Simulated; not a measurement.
# Al3Ga4N7: the cost of one run

Method: DFT PBE, scalar-relativistic, plane waves, PAW.

**1. Starting point**

Symmetry: P-4m2, No. 115, tetragonal system. Conventional cell: a = 3.168 Å, b = 3.168 Å, c = 4.463 Å, α = 90.00°, β = 90.00°, γ = 90.00°. Al (site symmetry -4m2) is surrounded by 4 N at 1.91 Å. Ga (site symmetry -4m2) has 4 N at 1.97 Å in its first shell of neighbours. Around N (site symmetry 2mm) lie 2 Al at 1.91 Å and 2 Ga at 1.97 Å.

Structure file:

```cif
data_structure
_symmetry_space_group_name_H-M 'P-4m2'
_symmetry_Int_Tables_number 115
_cell_length_a 3.1683
_cell_length_b 3.1683
_cell_length_c 4.4631
_cell_angle_alpha 90.000
_cell_angle_beta 90.000
_cell_angle_gamma 90.000
_cell_volume 44.80
loop_
_atom_site_label
_atom_site_type_symbol
_atom_site_symmetry_multiplicity
_atom_site_Wyckoff_symbol
_atom_site_fract_x
_atom_site_fract_y
_atom_site_fract_z
_atom_site_occupancy
Al1 Al 1 c 0.50000 0.50000 0.50000 1
Ga1 Ga 1 a 0.00000 0.00000 0.00000 1
N1 N 2 g 0.50000 0.00000 0.73827 1
```

It goes back to an entry of the Materials Project, which need not be the stable form.

It is the result of an earlier relaxation at this level (volume 11.20 Å³/atom; gap on the mesh: 2.65 eV).

The bulk reference comes from a run made before at the same settings: -1273.0276 eV/atom.

**2. The (100) slab**

Miller indices refer to the conventional cell of the relaxed bulk, P-4m2 (No. 115): a = 3.168 Å, b = 3.168 Å, c = 4.463 Å, α = 90.00°, β = 90.00°, γ = 90.00°.

Cut from the relaxed bulk: a (100) slab, 9.5 Å thick as cut, with 15 Å of vacuum; its outer planes are GaN (top) and GaN (bottom).

The slab as cut. Its planes from the bottom up:

```
plane  atoms per cell  height over the lowest (Å)
    1             GaN                        0.00
    2             AlN                        1.58
    3             GaN                        3.17
    4             AlN                        4.75
    5             GaN                        6.34
    6             AlN                        7.92
    7             GaN                        9.50
```

**3. The slab as cut, atoms at the bulk's places**

The cell repeats along c, and a dipole correction in the vacuum removes the field between the copies.

Input file input.yaml:

```yaml
crystal:
  lattice:
    - [3.1682734841, 0.0, 0.0]
    - [0.0, 4.4631407383, 0.0]
    - [0.0, 0.0, 24.5048204522]
  atoms:
    - { symbol: Ga, position: [0.0, 0.0, 0.3060622303] }
    - { symbol: "N", position: [0.5, 0.7382749178, 0.3060622303] }
    - { symbol: Al, position: [0.5, 0.5, 0.3707081535] }
    - { symbol: "N", position: [0.0, 0.2617250822, 0.3707081535] }
    - { symbol: Ga, position: [0.0, 0.0, 0.4353540768] }
    - { symbol: "N", position: [0.5, 0.7382749178, 0.4353540768] }
    - { symbol: Al, position: [0.5, 0.5, 0.5] }
    - { symbol: "N", position: [0.0, 0.2617250822, 0.5] }
    - { symbol: Ga, position: [0.0, 0.0, 0.5646459232] }
    - { symbol: "N", position: [0.5, 0.7382749178, 0.5646459232] }
    - { symbol: Al, position: [0.5, 0.5, 0.6292918465] }
    - { symbol: "N", position: [0.0, 0.2617250822, 0.6292918465] }
    - { symbol: Ga, position: [0.0, 0.0, 0.6939377697] }
    - { symbol: "N", position: [0.5, 0.7382749178, 0.6939377697] }
basis:
  ecutwfc: 420
kpoints:
  mp_grid: { grid: [8, 6, 1] }
hamiltonian:
  xc: pbe
scf:
  occupations: { method: gaussian, width: 0.05 }
output:
  forces: true
  stress: true
  eigenvalues: true
  write_density: true
  write_potential: true
  elf: true
  volumetric_format: npy
efield:
  axis: 3
  dipole_correction: true
  ramp_width: 0.04
```

Run with:

```console
$ dft run input.yaml --threads 1 --pin off --max-ram 2560MiB --backend cpu --events-out ev --progress --plain --runs-dir out
```

**Question.** How long does this run take on 1 thread of Intel Xeon at 2.70GHz, shared host, and how much memory does it need?

About 50 s, with a peak of 0.68 GiB.
